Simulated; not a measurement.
# Hg2H2Pd: a trial structure relaxed, part 2 of 4

Aim: relax a trial structure of Hg2H2Pd and see where it ends.

DFT PBE, scalar-relativistic, plane waves, PAW. Earlier steps stand in the parts before.

### 3 Rough relaxation on the coarse mesh

Contents of input.yaml:

```yaml
crystal:
  lattice:
    - [3.64347423, 0.0, 0.0]
    - [-1.82173711, 3.15534124, 0.0]
    - [0.0, 0.0, 6.47959232]
  atoms:
    - { symbol: Hg, position: [0.66666667, 0.33333333, 0.70839918] }
    - { symbol: Hg, position: [0.33333333, 0.66666667, 0.29160082] }
    - { symbol: H, position: [0.66666667, 0.33333333, 0.37452912] }
    - { symbol: H, position: [0.33333333, 0.66666667, 0.62547088] }
    - { symbol: Pd, position: [0.0, 0.0, 0.0] }
basis:
  ecutwfc: 420
kpoints:
  mp_grid: { grid: [6, 6, 4] }
hamiltonian:
  xc: pbe
scf:
  occupations: { method: gaussian, width: 0.1 }
  lower_state_search: "off"
output:
  forces: true
  stress: true
  eigenvalues: true
relax:
  adjacent_minimum: "off"
  f_tol: 0.04
  max_steps: 70
  cell: { stress_tol: 0.4 }
```

The run is started by

```console
dft run input.yaml --threads 1 --pin off --max-ram 2560MiB --backend cpu --events-out ev --progress --plain --runs-dir out
```

Log:

```text
Warning: RAYON_NUM_THREADS=1 ignored (pool sized by the plan → 1); use --threads N
Engine: dft, x86_64-unknown-linux-gnu
Pseudopotentials: kind: paw
Pseudopotential: Hg, paw, valence charge 20, recommended cutoff 420 eV (normal), Hg.paw
Pseudopotential: H, paw, valence charge 1, recommended cutoff 420 eV (normal), H.paw
Pseudopotential: Pd, paw, valence charge 18, recommended cutoff 420 eV (normal), Pd.paw
Functional definition: PBE
  parameter kappa = 0.804
  parameter beta = 0.06672455060314922
  exchange = pbe_x(kappa = kappa, mu = beta*pi^2/3)
  correlation = pbe_c(beta = beta)
Crystal: 5 atoms, lattice volume = 74.492 Å³
Basis set: ecut = 420 eV, 1449 PW (Γ), exchange–correlation on 50×50×90 points (8 copies of the dense FFT grid, shifted against one another)
Bands: 36, of which v1, the nominal top of the filled ones, is band 30 counted from 1 (29 counted from 0)
Symmetry: 12 space group operations
Space group: P-3m1 (ITA 164), of the structure as read, at distance tolerance 4.2e-5 Å
k-points: 24 of 144
Non-local potential: Hg, projectors of the file, l = 0: 3, l = 1: 2, l = 2: 2, l = 3: 1
Non-local potential: H, projectors of the file, l = 0: 2, l = 1: 1
Non-local potential: Pd, projectors of the file, l = 0: 2, l = 1: 2, l = 2: 2, l = 3: 1
PAW form: soft (Blöchl's): semilocal exchange-correlation on the pseudo side does not see the compensation charge
PAW one-centre angular grid: Hg, 590 points (default); XC on 64 Gauss nodes
PAW one-centre angular grid: H, 110 points (default); XC on 64 Gauss nodes
PAW one-centre angular grid: Pd, 590 points (default); XC on 64 Gauss nodes
Initial density: superposition of atomic densities (neutral atoms: chi_scale 0, normalization atom), corrected by the library's trained network
Initial wavefunctions: pseudopotential atomic-orbital guess
Functional: x = pbe(κ = 0.804, μ = 0.2195149727645171), c = pbe(β = 0.06672455060314922)
SCF iter   1: F=—  HF=-34629.154640 eV  |F-HF|=—  |Δ(HF+E_count)|=         —  Δρ=5.05e-3  dr2=4.08e-2  ethr=1.77e-3  ⟨swp⟩=5.6  Hψ=3177  notcnv=0  defer=4
preconditioner: auto → LDOS  [insulator: Δε(μ)=0.104 eV  Ē_g=9.608 eV  σ=0.100 eV  W_gap=0.50  n_scr=22 (ndim 8)  ℏωp=25.8 eV  f_vac=0.019  D(μ)=0.85/eV (n_scr^D=2)  ε∞_Penn≈8.2  β→1.0]
SCF iter   2: F=—  HF=-34629.153328 eV  |F-HF|=—  |Δ(HF+E_count)|=   1.31e-3  Δρ=3.54e-3  dr2=2.13e-2  ethr=6.80e-5  ⟨swp⟩=2.1  Hψ=1417  notcnv=0  defer=11
SCF iter   3: F=—  HF=-34629.149723 eV  |F-HF|=—  |Δ(HF+E_count)|=   3.61e-3  Δρ=7.36e-4  dr2=5.83e-4  ethr=3.54e-5  ⟨swp⟩=2.2  Hψ=1230  notcnv=0  defer=11
SCF iter   4: F=—  HF=-34629.149598 eV  |F-HF|=—  |Δ(HF+E_count)|=   1.25e-4  Δρ=1.51e-4  dr2=1.44e-5  ethr=9.71e-7  ⟨swp⟩=2.0  Hψ=1440  notcnv=0  defer=11
SCF iter   5: F=—  HF=-34629.149598 eV  |F-HF|=—  |Δ(HF+E_count)|=   1.55e-7  Δρ=7.57e-5  dr2=4.33e-6  ethr=2.40e-8  ⟨swp⟩=2.0  Hψ=1449  notcnv=0  defer=11
SCF iter   6: F=—  HF=-34629.149598 eV  |F-HF|=—  |Δ(HF+E_count)|=   1.25e-7  Δρ=1.78e-5  dr2=2.17e-7  ethr=7.21e-9  ⟨swp⟩=2.0  Hψ=1081  notcnv=0  defer=11
SCF iter   7: F=-34629.149598 eV  HF=-34629.149598 eV  |F-HF|=8.58e-9  |Δ(HF+E_count)|=   1.41e-7  Δρ=5.85e-6  dr2=4.34e-8  ethr=1.67e-10  ⟨swp⟩=8.1  Hψ=3312  notcnv=0
SCF 1 converged in 7 iterations: F = -34629.149598 eV  dr2 = 4.34e-8
relax step   1: F+E_penalty+E_count = -34629.14959772 eV  Δ(F+E_penalty+E_count) = +0.000e0 eV  max|allowed force component| = 4.364e-1 eV/Å  Δτ_max = 0.0000 Å  P = -0.770 GPa  Ω = 74.492 Å³  (7 SCF iters, dr2 threshold 1.00e-7 eV, accepted)
Crystal: 5 atoms, lattice volume = 74.498 Å³
Basis set: ecut = 420 eV, 1475 PW (Γ), exchange–correlation on 50×50×90 points (8 copies of the dense FFT grid, shifted against one another)
Initial density: handed on by an earlier stage of this run
Initial wavefunctions: those handed on with the density
iter 1 solved again at ethr=1.88e-4 eV; its pass at ethr=3.10e-3 eV (dr2=1.13e-1 eV) is discarded
SCF iter   1: F=—  HF=-34629.204792 eV  |F-HF|=—  |Δ(HF+E_count)|=         —  Δρ=1.09e-2  dr2=1.13e-1  ethr=1.88e-4  ⟨swp⟩=1.3  Hψ=4279  notcnv=0
preconditioner: auto → LDOS  [metal: Δε(μ)=0.096 eV  Ē_g=9.652 eV  σ=0.100 eV  W_gap=0.50  n_scr=22 (ndim 8)  ℏωp=25.8 eV  f_vac=0.031  D(μ)=1.00/eV (n_scr^D=2)  β→1.0]
SCF iter   2: F=—  HF=-34629.199057 eV  |F-HF|=—  |Δ(HF+E_count)|=   5.73e-3  Δρ=4.95e-3  dr2=5.48e-2  ethr=1.88e-4  ⟨swp⟩=2.1  Hψ=1443  notcnv=0
SCF iter   3: F=—  HF=-34629.188958 eV  |F-HF|=—  |Δ(HF+E_count)|=   1.01e-2  Δρ=1.49e-3  dr2=3.25e-3  ethr=9.14e-5  ⟨swp⟩=2.0  Hψ=1465  notcnv=0  defer=8
SCF iter   4: F=—  HF=-34629.188206 eV  |F-HF|=—  |Δ(HF+E_count)|=   7.53e-4  Δρ=7.41e-4  dr2=4.54e-4  ethr=5.42e-6  ⟨swp⟩=2.0  Hψ=1308  notcnv=0  defer=8
SCF iter   5: F=—  HF=-34629.188106 eV  |F-HF|=—  |Δ(HF+E_count)|=   9.98e-5  Δρ=9.40e-5  dr2=2.89e-6  ethr=7.57e-7  ⟨swp⟩=2.0  Hψ=1333  notcnv=0  defer=8
SCF iter   6: F=-34629.188109 eV  HF=-34629.188108 eV  |F-HF|=1.19e-7  |Δ(HF+E_count)|=   2.69e-6  Δρ=1.73e-5  dr2=1.04e-7  ethr=8.33e-10  ⟨swp⟩=8.0  Hψ=3539  notcnv=0
SCF 2 converged in 6 iterations: F = -34629.188109 eV  dr2 = 1.04e-7
relax step   2: F+E_penalty+E_count = -34629.18810855 eV  Δ(F+E_penalty+E_count) = -3.851e-2 eV  max|allowed force component| = 7.004e-1 eV/Å  Δτ_max = 0.1951 Å  P = +0.621 GPa  Ω = 74.498 Å³  energy of the carried Pulay correction = -3.506e-6 eV  (6 SCF iters, dr2 threshold 5.00e-7 eV, accepted)
Crystal: 5 atoms, lattice volume = 73.542 Å³
Basis set: ecut = 420 eV, 1445 PW (Γ), exchange–correlation on 50×50×90 points (8 copies of the dense FFT grid, shifted against one another)
iter 1 solved again at ethr=2.08e-5 eV; its pass at ethr=3.10e-3 eV (dr2=1.25e-2 eV) is discarded
SCF iter   1: F=—  HF=-34629.265411 eV  |F-HF|=—  |Δ(HF+E_count)|=         —  Δρ=4.96e-3  dr2=1.28e-2  ethr=2.08e-5  ⟨swp⟩=1.5  Hψ=4080  notcnv=0
preconditioner: auto → LDOS  [insulator: Δε(μ)=0.140 eV  Ē_g=9.737 eV  σ=0.100 eV  W_gap=0.67  n_scr=22 (ndim 8)  ℏωp=26.0 eV  f_vac=0.022  D(μ)=0.74/eV (n_scr^D=2)  ε∞_Penn≈8.1  β→1.0]
SCF iter   2: F=—  HF=-34629.267193 eV  |F-HF|=—  |Δ(HF+E_count)|=   1.78e-3  Δρ=2.30e-3  dr2=1.60e-2  ethr=2.08e-5  ⟨swp⟩=2.0  Hψ=1355  notcnv=0
SCF iter   3: F=—  HF=-34629.264098 eV  |F-HF|=—  |Δ(HF+E_count)|=   3.09e-3  Δρ=7.48e-4  dr2=4.30e-4  ethr=2.08e-5  ⟨swp⟩=2.0  Hψ=1269  notcnv=0
SCF iter   4: F=—  HF=-34629.264017 eV  |F-HF|=—  |Δ(HF+E_count)|=   8.11e-5  Δρ=3.71e-4  dr2=1.01e-4  ethr=7.17e-7  ⟨swp⟩=2.0  Hψ=1408  notcnv=0
SCF iter   5: F=—  HF=-34629.263997 eV  |F-HF|=—  |Δ(HF+E_count)|=   2.00e-5  Δρ=4.48e-5  dr2=1.62e-6  ethr=1.68e-7  ⟨swp⟩=2.1  Hψ=1334  notcnv=0
SCF iter   6: F=-34629.263997 eV  HF=-34629.263997 eV  |F-HF|=1.63e-8  |Δ(HF+E_count)|=   6.62e-8  Δρ=9.62e-6  dr2=3.26e-8  ethr=8.33e-10  ⟨swp⟩=5.4  Hψ=3416  notcnv=0
SCF 3 converged in 6 iterations: F = -34629.263997 eV  dr2 = 3.26e-8
relax step   3: F+E_penalty+E_count = -34629.26399731 eV  Δ(F+E_penalty+E_count) = -7.589e-2 eV  max|allowed force component| = 5.275e-2 eV/Å  Δτ_max = 0.0786 Å  P = +0.116 GPa  Ω = 73.542 Å³  energy of the carried Pulay correction = +5.681e-4 eV  (6 SCF iters, dr2 threshold 5.00e-7 eV, accepted)
Crystal: 5 atoms, lattice volume = 72.673 Å³
Basis set: ecut = 420 eV, 1409 PW (Γ), exchange–correlation on 50×50×90 points (8 copies of the dense FFT grid, shifted against one another)
iter 1 solved again at ethr=1.41e-5 eV; its pass at ethr=3.10e-3 eV (dr2=8.48e-3 eV) is discarded
SCF iter   1: F=—  HF=-34629.283621 eV  |F-HF|=—  |Δ(HF+E_count)|=         —  Δρ=3.06e-3  dr2=8.13e-3  ethr=1.41e-5  ⟨swp⟩=2.4  Hψ=4338  notcnv=0
preconditioner: auto → LDOS  [metal: Δε(μ)=0.044 eV  Ē_g=9.805 eV  σ=0.100 eV  W_gap=0.24  n_scr=22 (ndim 8)  ℏωp=26.1 eV  f_vac=0.020  D(μ)=1.33/eV (n_scr^D=4)  β→1.0]
SCF iter   2: F=—  HF=-34629.282825 eV  |F-HF|=—  |Δ(HF+E_count)|=   7.96e-4  Δρ=1.56e-3  dr2=1.63e-3  ethr=1.35e-5  ⟨swp⟩=2.0  Hψ=1217  notcnv=0
SCF iter   3: F=—  HF=-34629.282645 eV  |F-HF|=—  |Δ(HF+E_count)|=   1.80e-4  Δρ=7.78e-4  dr2=4.39e-4  ethr=2.71e-6  ⟨swp⟩=2.0  Hψ=1536  notcnv=0
SCF iter   4: F=—  HF=-34629.282520 eV  |F-HF|=—  |Δ(HF+E_count)|=   1.25e-4  Δρ=1.81e-4  dr2=2.87e-5  ethr=7.31e-7  ⟨swp⟩=2.4  Hψ=1245  notcnv=0
SCF iter   5: F=—  HF=-34629.282516 eV  |F-HF|=—  |Δ(HF+E_count)|=   3.89e-6  Δρ=3.20e-5  dr2=6.58e-7  ethr=4.78e-8  ⟨swp⟩=2.1  Hψ=1053  notcnv=0
SCF iter   6: F=-34629.282516 eV  HF=-34629.282516 eV  |F-HF|=8.89e-9  |Δ(HF+E_count)|=   4.36e-8  Δρ=5.60e-6  dr2=1.37e-8  ethr=8.33e-10  ⟨swp⟩=4.9  Hψ=3053  notcnv=0
SCF 4 converged in 6 iterations: F = -34629.282516 eV  dr2 = 1.37e-8
relax step   4: F+E_penalty+E_count = -34629.28251608 eV  Δ(F+E_penalty+E_count) = -1.852e-2 eV  max|allowed force component| = 7.489e-2 eV/Å  Δτ_max = 0.0607 Å  P = +0.222 GPa  Ω = 72.673 Å³  energy of the carried Pulay correction = +1.094e-3 eV  (6 SCF iters, dr2 threshold 5.00e-7 eV, accepted)
Crystal: 5 atoms, lattice volume = 72.388 Å³
Basis set: ecut = 420 eV, 1427 PW (Γ), exchange–correlation on 50×50×90 points (8 copies of the dense FFT grid, shifted against one another)
iter 1 solved again at ethr=8.95e-6 eV; its pass at ethr=3.10e-3 eV (dr2=5.37e-3 eV) is discarded
SCF iter   1: F=—  HF=-34629.291436 eV  |F-HF|=—  |Δ(HF+E_count)|=         —  Δρ=2.43e-3  dr2=5.13e-3  ethr=8.95e-6  ⟨swp⟩=2.4  Hψ=4426  notcnv=0
preconditioner: auto → LDOS  [metal: Δε(μ)=0.104 eV  Ē_g=9.817 eV  σ=0.100 eV  W_gap=0.46  n_scr=22 (ndim 8)  ℏωp=26.2 eV  f_vac=0.020  D(μ)=0.97/eV (n_scr^D=2)  β→1.0]
SCF iter   2: F=—  HF=-34629.290819 eV  |F-HF|=—  |Δ(HF+E_count)|=   6.17e-4  Δρ=1.20e-3  dr2=1.86e-3  ethr=8.56e-6  ⟨swp⟩=2.0  Hψ=1297  notcnv=0
SCF iter   3: F=—  HF=-34629.290563 eV  |F-HF|=—  |Δ(HF+E_count)|=   2.56e-4  Δρ=3.61e-4  dr2=1.93e-4  ethr=3.11e-6  ⟨swp⟩=2.0  Hψ=1238  notcnv=0
SCF iter   4: F=—  HF=-34629.290449 eV  |F-HF|=—  |Δ(HF+E_count)|=   1.15e-4  Δρ=7.27e-5  dr2=4.45e-6  ethr=3.21e-7  ⟨swp⟩=2.5  Hψ=1339  notcnv=0
SCF iter   5: F=—  HF=-34629.290448 eV  |F-HF|=—  |Δ(HF+E_count)|=   4.94e-7  Δρ=2.44e-5  dr2=7.04e-7  ethr=8.33e-10  ⟨swp⟩=6.2  Hψ=3480  notcnv=0
SCF iter   6: F=-34629.290448 eV  HF=-34629.290448 eV  |F-HF|=6.41e-9  |Δ(HF+E_count)|=   1.48e-7  Δρ=4.82e-6  dr2=1.05e-8  ethr=8.33e-10  ⟨swp⟩=4.0  Hψ=2759  notcnv=0
SCF 5 converged in 6 iterations: F = -34629.290448 eV  dr2 = 1.05e-8
relax step   5: F+E_penalty+E_count = -34629.29044801 eV  Δ(F+E_penalty+E_count) = -7.932e-3 eV  max|allowed force component| = 2.107e-2 eV/Å  Δτ_max = 0.0467 Å  P = -0.072 GPa  Ω = 72.388 Å³  energy of the carried Pulay correction = +1.268e-3 eV  (6 SCF iters, dr2 threshold 5.00e-7 eV, accepted)
Basis set: ecut = 420 eV, 1427 PW (Γ), exchange–correlation on 48×48×96 points (8 copies of the dense FFT grid, shifted against one another)
Initial wavefunctions: pseudopotential atomic-orbital guess (no wavefunctions were taken with the density)
iter 1 solved again at ethr=3.62e-8 eV; its pass at ethr=3.10e-3 eV (dr2=2.17e-5 eV) is discarded
SCF iter   1: F=—  HF=-34629.290057 eV  |F-HF|=—  |Δ(HF+E_count)|=         —  Δρ=4.87e-4  dr2=1.07e-5  ethr=3.62e-8  ⟨swp⟩=3.0  Hψ=5362  notcnv=0
preconditioner: auto → LDOS  [metal: Δε(μ)=0.104 eV  Ē_g=9.819 eV  σ=0.100 eV  W_gap=0.45  n_scr=22 (ndim 8)  ℏωp=26.2 eV  f_vac=0.020  D(μ)=0.98/eV (n_scr^D=2)  β→1.0]
SCF iter   2: F=—  HF=-34629.290793 eV  |F-HF|=—  |Δ(HF+E_count)|=   7.37e-4  Δρ=9.38e-5  dr2=5.36e-6  ethr=1.78e-8  ⟨swp⟩=2.0  Hψ=1537  notcnv=0
SCF iter   3: F=—  HF=-34629.290796 eV  |F-HF|=—  |Δ(HF+E_count)|=   3.03e-6  Δρ=5.64e-5  dr2=2.21e-6  ethr=8.93e-9  ⟨swp⟩=2.0  Hψ=1537  notcnv=0
SCF iter   4: F=—  HF=-34629.290796 eV  |F-HF|=—  |Δ(HF+E_count)|=   2.30e-7  Δρ=2.14e-5  dr2=3.07e-7  ethr=3.68e-9  ⟨swp⟩=3.0  Hψ=1415  notcnv=0
SCF iter   5: F=—  HF=-34629.290796 eV  |F-HF|=—  |Δ(HF+E_count)|=   5.25e-8  Δρ=4.66e-6  dr2=1.40e-8  ethr=5.12e-10  ⟨swp⟩=3.0  Hψ=1554  notcnv=0
SCF iter   6: F=-34629.290796 eV  HF=-34629.290796 eV  |F-HF|=1.16e-10  |Δ(HF+E_count)|=   1.97e-9  Δρ=6.47e-7  dr2=2.31e-10  ethr=5.33e-12  ⟨swp⟩=4.1  Hψ=2881  notcnv=0
SCF 6 converged in 6 iterations: F = -34629.290796 eV  dr2 = 2.31e-10
relax step   6: F+E_penalty+E_count = -34629.29079601 eV  Δ(F+E_penalty+E_count) = -3.480e-4 eV  max|allowed force component| = 1.975e-2 eV/Å  Δτ_max = 0.0000 Å  P = -0.037 GPa  Ω = 72.388 Å³  stress off target by 2.07e-1 GPa  SCF on the basis re-selected at this cell (its energy is not comparable with the rows above)  (6 SCF iters)
basis re-selected at this cell: Δ(F+E_penalty+E_count) = -3.480e-4 eV, ΔP = +0.034 GPa vs the last step (what re-selecting the basis moved, of the pressure what is left beyond the Pulay correction that the steps carried, after the strain that the cell walked since its last selection, with what the two solves' SCF thresholds leave and, on support functions, any second-order correction that the steps lacked; it is no measure of the basis error at this ecutwfc). The dense FFT grid was sized anew with the basis: this SCF ran on 24×24×48 points, the steps before it on 25×25×45, so part of this shift can come from that change (see relax.cell in the input reference). This SCF's stress stands 2.07e-1 GPa from its target on what of the cell is left free (relax.cell.stress_tol is 4.00e-1 GPa) and its largest allowed force component is 1.97e-2 eV/Å (relax.f_tol is 4.00e-2 eV/Å): within both
SCF converged after 6 iterations
Free energy (F): -34629.290796 eV
Harris-Foulkes:  -34629.290796 eV  (|F-HF|=1.16e-10)
Internal energy: -34629.285914 eV  (E = F + TS)
E sigma→0 (E₀):  -34629.288355 eV
Entropy (-TS):   -0.004882 eV (-0.976 meV/atom)
Fermi energy:    13.824070 eV
--- Per-component energies (eV) ---
  E_band       = -1048.705474
  E_kinetic    = 1746.186672
  E_local      = -7793.446881  (includes V_loc(G=0)·N_el)
  E_nonlocal   = 365.292593
  E_hartree    = 3302.483357
  E_xc         = -626.219600
  E_vxc        = -757.892582  (∫ρ·V_xc dr)
  E_paw        = -23640.354892  (= ΣΔE_a)
  E_vpaw       = -1213.810606  (= ΣTr[D̂ρ^β])
  E_aug_tail   = 0.000064  (compensation charges beyond the density's cutoff)
  E_ewald      = -7983.227227
  E_smearing   = -0.004882  (= −TS)
  E_closure    = -0.000000  (closes the sum)
  Σ components = -34629.290796   (vs F -34629.290796, Δ=0.00e0)
--- Forces (eV/Å), atoms counted from 1 ---
  atom   1  Hg     0.00000000     0.00000000     0.01974629
  atom   2  Hg    -0.00000000     0.00000000    -0.01974629
  atom   3  H     -0.00000000    -0.00000000     0.00228477
  atom   4  H      0.00000000     0.00000000    -0.00228477
  atom   5  Pd    -0.00000000     0.00000000     0.00000000
  max |Σ_I F_I| component: 3.73e-17 eV/Å
--- Stress (GPa, compression-positive) ---
       -0.159651      -0.000000      -0.000000
       -0.000000      -0.159651       0.000000
       -0.000000       0.000000       0.206859
  P = ⅓ Tr σ = -0.0375 GPa (-0.375 kbar)
--- Band table (eV; the first three rows and the last of 24) ---
  k-point 0: bands = ["-101.2123", "-101.2122", "-70.0158", "-49.6562", "-49.6535", "-49.6518", "-49.6518", "-49.6515", "-49.6515", "-35.8525", "-35.7289", "-35.7289", "3.9369", "5.5260", "6.2625", "6.5439", "6.5439", "6.6888", "6.6888", "6.9463", "6.9463", "7.1828", "7.1828", "8.5489", "8.8959", "11.5122", "11.7648", "11.7648", "12.1685", "12.1685", "15.0178", "19.9350", "21.1008", "23.2971", "24.1898", "24.1898"]
  k-point 1: bands = ["-101.2123", "-101.2122", "-70.0158", "-49.6562", "-49.6534", "-49.6518", "-49.6518", "-49.6515", "-49.6515", "-35.8525", "-35.7289", "-35.7289", "4.0482", "5.4568", "6.3110", "6.5696", "6.5696", "6.6786", "6.6786", "6.9658", "6.9658", "7.1394", "7.1394", "7.3958", "10.4537", "11.5554", "11.7705", "11.7705", "12.1814", "12.1814", "14.5601", "18.3158", "22.1058", "23.8146", "23.8146", "24.6545"]
  k-point 2: bands = ["-101.2123", "-101.2122", "-70.0158", "-49.6563", "-49.6533", "-49.6518", "-49.6518", "-49.6515", "-49.6515", "-35.8525", "-35.7289", "-35.7289", "4.1860", "5.3638", "6.3778", "6.5986", "6.5986", "6.6688", "6.6688", "6.8701", "6.9960", "6.9960", "7.0817", "7.0817", "11.1891", "11.7756", "11.7756", "12.1949", "12.1949", "12.3538", "13.4166", "17.6192", "22.1946", "23.5734", "23.5734", "25.8527"]
  k-point 23: bands = ["-101.2120", "-101.2120", "-70.0143", "-49.6599", "-49.6598", "-49.6598", "-49.6592", "-49.6535", "-49.6535", "-35.8497", "-35.7456", "-35.7456", "5.6668", "5.6668", "6.5491", "6.5504", "6.7405", "6.7405", "6.8509", "6.9969", "6.9969", "7.0034", "9.8270", "9.8270", "11.1504", "11.1504", "11.8298", "12.1882", "12.1882", "13.7257", "13.7257", "14.5929", "15.2791", "19.4317", "19.4317", "20.3258"]
--- Relaxed structure (5 steps of the walk, 5 accepted, 1 SCFs on fresh bases) ---
  F+E_penalty+E_count = -34629.29079601 eV   max|allowed force component| = 1.975e-2 eV/Å   (the final SCF, on the basis selected at the relaxed cell)
  cell:  # Å, volume = 72.3881 Å³
    - [3.43076367802505, -2.7182192853929163e-9, 7.606946468946492e-18]
    - [-1.715381836658478, 2.9711285009097392, -7.606946468946517e-18]
    - [1.3528272410965127e-17, -7.810551732432719e-18, 7.101582658892495]
  atoms:
    - { symbol: Hg, position: [0.6666666666666664, 0.3333333333333332, 0.7198170837510696] }
    - { symbol: Hg, position: [0.3333333333333332, 0.6666666666666666, 0.2801829162489303] }
    - { symbol: H, position: [0.6666666666666664, 0.3333333333333332, 0.42106929812354094] }
    - { symbol: H, position: [0.3333333333333332, 0.6666666666666666, 0.578930701876459] }
    - { symbol: Pd, position: [-1.9373633240331727e-33, -1.041446145161808e-33, 8.567074669175766e-19] }
```

Wall time 14 s (1 thread of Intel Xeon 6975P-C (Granite Rapids), shared host); peak memory 0.46 GiB.

The steps of the relaxation:

| step | E - E(step 1) (eV/cell) | largest force component (eV/Å) | pressure (GPa) | volume (Å³) |
| --- | --- | --- | --- | --- |
| 1 | 0.0000 | 0.4364 | -0.77 | 74.49 |
| 2 | -0.0385 | 0.7004 | 0.62 | 74.50 |
| 3 | -0.1144 | 0.0528 | 0.12 | 73.54 |
| 4 | -0.1329 | 0.0749 | 0.22 | 72.67 |
| 5 | -0.1408 | 0.0211 | -0.07 | 72.39 |
| 6 | -0.1412 | 0.0197 | -0.04 | 72.39 |

Step 1 is the start. Step 6 repeats the geometry before it on a plane-wave basis chosen anew for that cell, so its energy need not be comparable with the rows above.

|  | before | after | change |
| --- | --- | --- | --- |
| a (Å) | 3.643 | 3.431 | -5.8 % |
| b (Å) | 3.643 | 3.431 | -5.8 % |
| c (Å) | 6.480 | 7.102 | +9.6 % |
| volume (Å³/atom) | 14.90 | 14.48 | -2.8 % |
| shortest distance (Å) | 2.163 | 2.122 | -1.9 % |
| space group (0.01 Å) | P-3m1 | P-3m1 | same |

Forces and stress were held to the start's 12 operations: a distortion of lower symmetry was not tested.

### 4 Spin check on a coarse mesh

Contents of input.yaml:

```yaml
crystal:
  lattice:
    - [3.430763678, 0.0, 0.0]
    - [-1.715381839, 2.9711284996, 0.0]
    - [0.0, 0.0, 7.1015826589]
  atoms:
    - { symbol: Hg, position: [0.6666666667, 0.3333333333, 0.7198170838] }
    - { symbol: Hg, position: [0.3333333333, 0.6666666667, 0.2801829162] }
    - { symbol: H, position: [0.6666666667, 0.3333333333, 0.4210692981] }
    - { symbol: H, position: [0.3333333333, 0.6666666667, 0.5789307019] }
    - { symbol: Pd, position: [0.0, 0.0, 0.0], spin: 1.0 }
basis:
  ecutwfc: 420
kpoints:
  mp_grid: { grid: [6, 6, 4] }
hamiltonian:
  xc: pbe
scf:
  occupations: { method: gaussian, width: 0.1 }
  lower_state_search: "off"
output:
  forces: true
  stress: true
  eigenvalues: true
  populations: true
magnetization:
  spin_polarized: true
```

The run is started by

```console
dft run input.yaml --threads 1 --pin off --max-ram 2560MiB --backend cpu --events-out ev --progress --plain --runs-dir out
```

Log, cut to the lines that bear on the results:

```text
[...]
SCF converged after 16 iterations
Magnetization: -0.0000 μB (30.0000 up, 30.0000 down)
Absolute magnetization: 0.0000 μB (∫|ρ↑−ρ↓|, with the PAW one-centre terms)
Spin contamination: 0.0000 ħ² per cell (⟨S²⟩ above its minimum at these occupations)
[...]
        0.000000      -0.159649       0.000000
        0.000000       0.000000       0.206866
  P = ⅓ Tr σ = -0.0375 GPa (-0.375 kbar)
--- Band table (eV; the first three rows and the last of 48) ---
[...]
--- Löwdin populations: 5 sites ---
  site symbol       q [e]    m [muB]
     0     Hg     19.4098     0.0000
     1     Hg     19.4098     0.0000
     2      H      1.4249    -0.0000
     3      H      1.4249    -0.0000
     4     Pd     17.5561     0.0000
  spilling = 0.012909 (of n_electrons = 60.000000)
```

Run time: 7.8 s. Hardware: 1 thread of Intel Xeon 6975P-C (Granite Rapids), shared host; peak memory 0.47 GiB.

By site:

```tsv
atom	Löwdin electrons
Hg1	19.41
Hg2	19.41
H3	1.42
H4	1.42
Pd5	17.56
```

The Löwdin counts miss 0.78 of the 60 electrons, which the atomic orbitals do not span, so they are no charges.

The same cell is solved with trial moments on Pd. The largest site moment that stays is 0.00 μB and the cell's total 0.00 μB. The workflow keeps spin only above 0.25 μB on a site, so the next run goes without spin.

[end of part 2 of 4]
